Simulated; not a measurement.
# YB2: stress in a strained cell

YB2 is deformed so: equal xx and yy strain of +1 %. What stress and forces result, by LAPW, PAW and all-electron datasets made for the crystal?

Method: DFT PBEsol, scalar-relativistic.

## Step 1: Starting point

It takes space group P6/mmm (No. 191, hexagonal). The conventional cell has a = 3.304 Å, b = 3.304 Å, c = 3.846 Å, α = 90.00°, β = 90.00°, γ = 120.00°. Around Y (site symmetry 6/mmm) lie 12 B at 2.71 Å. B (site symmetry -6m2) has 3 B at 1.91 Å and 6 Y at 2.71 Å as nearest neighbours.

As a file:

```xyz
3
Lattice="3.3042 0.0000 0.0000 -1.6521 2.8615 0.0000 0.0000 0.0000 3.8465" Properties=species:S:1:pos:R:3 pbc="T T T"
Y     0.0000    0.0000    0.0000
B     0.0000    1.9077    1.9232
B     1.6521    0.9538    1.9232
```

Atoms are numbered in the order of the input: Y1, B2, B3.

## Step 2: After the deformation

Space group P6/mmm before, P6/mmm after.

## Step 3: All-electron LAPW

Input file input.yaml:

```yaml
crystal:
  lattice:
    - [3.3372415018, 0.0, 0.0]
    - [-1.6686207509, 2.8901359191, 0.0]
    - [0.0, 0.0, 3.8465]
  atoms:
    - { symbol: "Y", position: [0.0, 0.0, 0.0] }
    - { symbol: B, position: [0.3333333333, 0.6666666667, 0.5] }
    - { symbol: B, position: [0.6666666667, 0.3333333333, 0.5] }
kpoints:
  mp_grid: { grid: [11, 11, 9] }
  band_path:
    path:
      - [0.0, 0.0, 0.0]
      - [0.5, 0.0, 0.0]
      - [0.3333333333, 0.3333333333, 0.0]
      - [0.0, 0.0, 0.0]
      - [0.0, 0.0, 0.5]
      - [0.5, 0.0, 0.5]
      - [0.3333333333, 0.3333333333, 0.5]
      - [0.0, 0.0, 0.5]
      - [0.5, 0.0, 0.5]
    npoints: 5
scf:
  occupations: { method: fermi_dirac, width: 0.03 }
hamiltonian:
  xc: pbesol
  pseudopotentials: { kind: all_electron, lapw: { basis_error: 0.001 } }
output:
  forces: true
  stress: true
  eigenvalues: true
```

Launch:

```sh
$ dft run input.yaml --threads 1 --pin off --max-ram 4096MiB --backend cpu --events-out ev --progress --plain --runs-dir out
```

Log (excerpt; [...] marks lines left out):

```text
LAPW: plane waves up to 8.145 Å⁻¹, error target 1.0e-3 eV per atom; small_component_spin mean_spin; B in spheres of 0.963 Å, 5 of its electrons in bands, Dirac shells []; Y in spheres of 1.296 Å, 29 of its electrons in bands, Dirac shells []
[...]
Pseudopotentials: kind: all_electron
Pseudopotential: Y, LAPW, valence charge 29, Koelling and Harmon's equation, gaussian nucleus
Pseudopotential: B, LAPW, valence charge 5, Koelling and Harmon's equation, gaussian nucleus
Functional definition: PBEsol
[...]
Crystal: 3 atoms, lattice volume = 37.100 Å³
Basis set: ecut = 252.76593421379087 eV, 339 PW (Γ), exchange–correlation at level 2
Bands: 24, of which v1, the nominal top of the filled ones, is band 20 counted from 1 (19 counted from 0)
Symmetry: 24 space group operations
Space group: P6/mmm (ITA 191), of the structure as read, at distance tolerance 3.3e-5 Å
k-points: 80 of 1089
[...]
SCF iter   1: F=—  HF=-93414.326086 eV  |F-HF|=—  |Δ(HF+E_count)|=         —  Δρ=5.44e-2  dr2=2.45e0  ethr=6.29e-3  ⟨swp⟩=2.0  Hψ=12538  notcnv=0
[...]
the basis was enlarged: its passes take 43.9 KiB over the memory plan, 1 of 1 planned eigensolver slots
[...]
SCF iter   9: F=-93413.483714 eV  HF=-93413.483714 eV  |F-HF|=4.07e-10  |Δ(HF+E_count)|=   4.38e-8  Δρ=2.68e-6  dr2=2.53e-9  ethr=3.47e-10  ⟨swp⟩=3.0  Hψ=5496  notcnv=0
[...]
NSCF: frozen V_eff on 41 k-points
SCF converged after 9 iterations
Free energy (F): -93413.483714 eV
[...]
E sigma→0 (E₀):  -93413.482319 eV
Entropy (-TS):   -0.002791 eV (-0.930 meV/atom)
Fermi energy:    13.033485 eV
[...]
--- Forces (eV/Å), atoms counted from 1 ---
  atom   1  Y      0.00000000     0.00000000     0.00000000
  atom   2  B      0.00000000    -0.00000000     0.00000000
  atom   3  B      0.00000000     0.00000000    -0.00000000
[...]
--- Stress (GPa, compression-positive) ---
       -8.177649       0.000000      -0.000000
        0.000000      -8.177649       0.000000
       -0.000000       0.000000      -4.847998
  P = ⅓ Tr σ = -7.0678 GPa (-70.678 kbar)
--- Band table (eV; the first three rows and the last of 80) ---
  k-point 0: bands = ["-347.9732", "-265.9289", "-265.9171", "-265.9171", "-158.5475", "-158.5427", "-130.8022", "-130.7940", "-130.7940", "-130.7880", "-130.7880", "-28.0018", "-8.1646", "-7.6799", "-7.6799", "2.4704", "11.8785", "12.2698", "12.2698", "12.4241", "17.9671", "18.4109", [...]
[...]
```

Run time: 8.6 s. Hardware: 1 thread of Intel Xeon 6975P-C (Granite Rapids), shared host; peak memory 0.37 GiB.

Result: pressure -7.07 GPa; no gap.

## Step 4: PAW on the default files

Input file input.yaml:

```yaml
crystal:
  lattice:
    - [3.3372415018, 0.0, 0.0]
    - [-1.6686207509, 2.8901359191, 0.0]
    - [0.0, 0.0, 3.8465]
  atoms:
    - { symbol: "Y", position: [0.0, 0.0, 0.0] }
    - { symbol: B, position: [0.3333333333, 0.6666666667, 0.5] }
    - { symbol: B, position: [0.6666666667, 0.3333333333, 0.5] }
kpoints:
  mp_grid: { grid: [11, 11, 9] }
scf:
  occupations: { method: fermi_dirac, width: 0.03 }
hamiltonian:
  xc: pbesol
  pseudopotentials: { kind: paw }
output:
  forces: true
  stress: true
  eigenvalues: true
  efg: { contact_densities: true }
  write_density: true
  write_potential: true
  elf: true
  volumetric_format: npy
```

Launch:

```sh
$ dft run input.yaml --threads 1 --pin off --max-ram 4096MiB --backend cpu --events-out ev --progress --plain --runs-dir out
```

Log (excerpt; [...] marks lines left out):

```text
Y: output.efg is read without spin–orbit coupling, which moves field gradients at and beside such atoms by some per cent and up to a factor of two; PAW files take it under magnetization.noncollinear and magnetization.spin_orbit
[...]
Pseudopotentials: kind: paw
Pseudopotential: Y, paw, valence charge 11, recommended cutoff 420 eV (normal)
Pseudopotential: B, paw, valence charge 3, recommended cutoff 420 eV (normal)
Functional definition: PBEsol
[...]
Crystal: 3 atoms, lattice volume = 37.100 Å³
Basis set: ecut = 420 eV, 757 PW (Γ), exchange–correlation on 48×48×54 points (8 copies of the dense FFT grid, shifted against one another)
Bands: 13, of which v1, the nominal top of the filled ones, is band 9 counted from 1 (8 counted from 0)
Symmetry: 24 space group operations
Space group: P6/mmm (ITA 191), of the structure as read, at distance tolerance 3.3e-5 Å
k-points: 80 of 1089
[...]
--- Stress (GPa, compression-positive) ---
       -8.155159       0.000000      -0.000000
       -0.000000      -8.155159       0.000000
       -0.000000       0.000000      -4.855252
  P = ⅓ Tr σ = -7.0552 GPa (-70.552 kbar)
--- PAW observables at the nuclei: V_zz in 10²¹ V/m², potentials from the cell's mean, atoms counted from 1 ---
  atom   1  Y  V_zz =    +1.227745   η = 0.0000   by run symmetry: allowed
            electrostatic potential = -5718.671990 V   contact ρ = 443148.109334 e/Å³
  atom   2  B  V_zz =    +0.301056   η = 0.0000   by run symmetry: allowed
            electrostatic potential = -328.989059 V   contact ρ = 481.596959 e/Å³
  atom   3  B  V_zz =    +0.301056   η = 0.0000   by run symmetry: allowed
            electrostatic potential = -328.989059 V   contact ρ = 481.596959 e/Å³
--- Band table (eV; the first three rows and the last of 80) ---
  k-point 0: bands = ["-29.4174", "-9.5813", "-9.0966", "-9.0966", "1.0529", "10.4618", "10.8538", "10.8538", "11.0076", "16.5469", "16.9936", "16.9936", "17.2551"]
[...]
```

Run time: 2.2 s. Hardware: 1 thread of Intel Xeon 6975P-C (Granite Rapids), shared host; peak memory 0.44 GiB.

Result: pressure -7.06 GPa; no gap; Vzz Y1 1.23 (η = 0.00), B2 0.30 (η = 0.00) (10²¹ V/m²).

Density in a lattice plane of the grid's cell (edges 3.34 and 3.34 Å, at 0.500 of the third edge), which holds B.

Values in e/Å³, 12 rows by 12 columns:
```
0.11 0.14 0.21 0.34 0.52 0.66 0.65 0.51 0.34 0.21 0.14 0.11
0.15 0.21 0.32 0.49 0.65 0.71 0.66 0.49 0.32 0.21 0.15 0.14
0.25 0.34 0.49 0.60 0.52 0.53 0.62 0.49 0.34 0.25 0.21 0.21
0.40 0.52 0.65 0.52 0.30 0.53 0.65 0.51 0.40 0.34 0.32 0.34
0.56 0.66 0.71 0.53 0.53 0.72 0.67 0.56 0.51 0.49 0.49 0.51
0.63 0.65 0.66 0.62 0.65 0.67 0.65 0.67 0.65 0.62 0.66 0.65
0.56 0.51 0.49 0.49 0.51 0.56 0.67 0.72 0.53 0.53 0.71 0.66
0.40 0.34 0.32 0.34 0.40 0.51 0.65 0.53 0.30 0.52 0.65 0.52
0.25 0.21 0.21 0.25 0.34 0.49 0.62 0.53 0.52 0.60 0.49 0.34
0.15 0.14 0.15 0.21 0.32 0.49 0.66 0.71 0.65 0.49 0.32 0.21
0.11 0.11 0.14 0.21 0.34 0.51 0.65 0.66 0.52 0.34 0.21 0.14
0.09 0.11 0.15 0.25 0.40 0.56 0.63 0.56 0.40 0.25 0.15 0.11
```
Columns run along the first of these edges and rows up along the second, over one cell in 12 and 12 even steps from the bottom left corner. Atoms in the plane (fractional): B at (0.33, 0.67), B at (0.67, 0.33).

ELF in the same plane.

Values, 12 rows by 12 columns:
```
0.12 0.22 0.40 0.59 0.74 0.81 0.81 0.75 0.60 0.40 0.22 0.13
0.26 0.40 0.53 0.57 0.51 0.48 0.53 0.59 0.54 0.40 0.26 0.22
0.50 0.59 0.57 0.31 0.09 0.07 0.32 0.59 0.60 0.50 0.40 0.40
0.72 0.74 0.51 0.09 0.01 0.08 0.52 0.74 0.71 0.60 0.54 0.60
0.85 0.81 0.48 0.07 0.08 0.48 0.81 0.85 0.74 0.59 0.59 0.75
0.88 0.81 0.53 0.32 0.52 0.81 0.88 0.81 0.52 0.32 0.53 0.81
0.85 0.75 0.59 0.59 0.74 0.85 0.81 0.48 0.08 0.07 0.48 0.81
0.72 0.60 0.54 0.60 0.71 0.74 0.52 0.08 0.01 0.09 0.51 0.74
0.50 0.40 0.40 0.50 0.60 0.59 0.32 0.07 0.09 0.31 0.57 0.59
0.26 0.22 0.26 0.40 0.54 0.59 0.53 0.48 0.51 0.57 0.53 0.40
0.12 0.13 0.22 0.40 0.60 0.75 0.81 0.81 0.74 0.59 0.40 0.22
0.08 0.12 0.26 0.50 0.72 0.85 0.88 0.85 0.72 0.50 0.26 0.12
```
Columns run along the first of these edges and rows up along the second, over one cell in 12 and 12 even steps from the bottom left corner. Atoms in the plane (fractional): B at (0.33, 0.67), B at (0.67, 0.33).

Both are smooth fields of the valence electrons: close to the nuclei they are not physical.

Maxima of ELF outside the ion cores: 0.89 on the B–B line, 1.0 Å from B; 0.72 beside B, off the lines to its neighbours, 1.0 Å from B.

## Step 5: All-electron PAW on datasets made for the crystal

input.yaml, as its differences from that of step 4:

```diff
@@ -15,3 +15,3 @@
   xc: pbesol
-  pseudopotentials: { kind: paw }
+  pseudopotentials: { kind: all_electron, datasets: crystal }
 output:
@@ -21,5 +21 @@
   efg: { contact_densities: true }
-  write_density: true
-  write_potential: true
-  elf: true
-  volumetric_format: npy
```

Launch:

```sh
$ dft run input.yaml --threads 1 --pin off --max-ram 4096MiB --backend cpu --events-out ev --progress --plain --runs-dir out
```

Log (excerpt; [...] marks lines left out):

```text
[...]
Y: output.efg is read without spin–orbit coupling, which moves field gradients at and beside such atoms by some per cent and up to a factor of two; PAW files take it under magnetization.noncollinear and magnetization.spin_orbit
[...]
Pseudopotentials: kind: all_electron
Pseudopotential: Y, paw, valence charge 11, recommended cutoff 280 eV (normal), Koelling and Harmon's equation, gaussian nucleus
Pseudopotential: B, paw, valence charge 3, recommended cutoff 280 eV (normal), Koelling and Harmon's equation, gaussian nucleus
Functional definition: PBEsol
[...]
Crystal: 3 atoms, lattice volume = 37.100 Å³
Basis set: ecut = 280 eV, 401 PW (Γ), exchange–correlation on 40×40×48 points (8 copies of the dense FFT grid, shifted against one another)
Bands: 13, of which v1, the nominal top of the filled ones, is band 9 counted from 1 (8 counted from 0)
Symmetry: 24 space group operations
[...]
  atom   3  B      0.00000000     0.00000000     0.00000000
[...]
--- Stress (GPa, compression-positive) ---
       -8.178473       0.000000      -0.000000
        0.000000      -8.178473       0.000000
       -0.000000       0.000000      -4.847949
  P = ⅓ Tr σ = -7.0683 GPa (-70.683 kbar)
--- PAW observables at the nuclei: V_zz in 10²¹ V/m², potentials from the cell's mean, atoms counted from 1 ---
  atom   1  Y  V_zz =    +1.197831   η = 0.0000   by run symmetry: allowed
            electrostatic potential = -5716.673184 V   contact ρ = 443212.876624 e/Å³
  atom   2  B  V_zz =    +0.320374   η = 0.0000   by run symmetry: allowed
            electrostatic potential = -328.330284 V   contact ρ = 481.621523 e/Å³
  atom   3  B  V_zz =    +0.320374   η = 0.0000   by run symmetry: allowed
            electrostatic potential = -328.330284 V   contact ρ = 481.621523 e/Å³
--- Band table (eV; the first three rows and the last of 80) ---
  k-point 0: bands = ["-28.0019", "-8.1645", "-7.6801", "-7.6801", "2.4705", "11.8784", "12.2696", "12.2696", "12.4240", "17.9672", "18.4107"]
[...]
```

Wall time 4.9 s (1 thread of Intel Xeon 6975P-C (Granite Rapids), shared host); peak memory 0.45 GiB.

Result: pressure -7.07 GPa; no gap; Vzz Y1 1.20 (η = 0.00), B2 0.32 (η = 0.00) (10²¹ V/m²).

## Step 6: Stress and forces compared

Stress (GPa, compression positive):

| method | xx | yy | zz | yz | xz | xy |
| --- | --- | --- | --- | --- | --- | --- |
| LAPW | -8.18 | -8.18 | -4.85 | 0.00 | 0.00 | 0.00 |
| PAW | -8.16 | -8.16 | -4.86 | 0.00 | 0.00 | 0.00 |
| crystal datasets | -8.18 | -8.18 | -4.85 | 0.00 | 0.00 | 0.00 |

| method | pressure (GPa) | Vzz Y1 (10²¹ V/m²) | Vzz B2 (10²¹ V/m²) | SCF cycles, all passes |
| --- | --- | --- | --- | --- |
| LAPW | -7.07 | – | – | 9 |
| PAW | -7.06 | 1.23 | 0.30 | 6 |
| crystal datasets | -7.07 | 1.20 | 0.32 | 9 |

## Step 7: Summary of results

| quantity | value |
| --- | --- |
| pressure | LAPW -7.07, PAW -7.06, crystal datasets -7.07 GPa |
| largest shear or deviatoric stress (LAPW) | 2.22 GPa |

In words: The largest part of the stress beyond the pressure is 2.22 GPa in size, in the zz component; the atoms are carried along and not relaxed. No run of the undeformed cell stands beside it, so the pressure holds what the given cell had before the change. PAW: stress within 0.02 GPa of LAPW. Crystal datasets: stress within 0.01 GPa of LAPW.
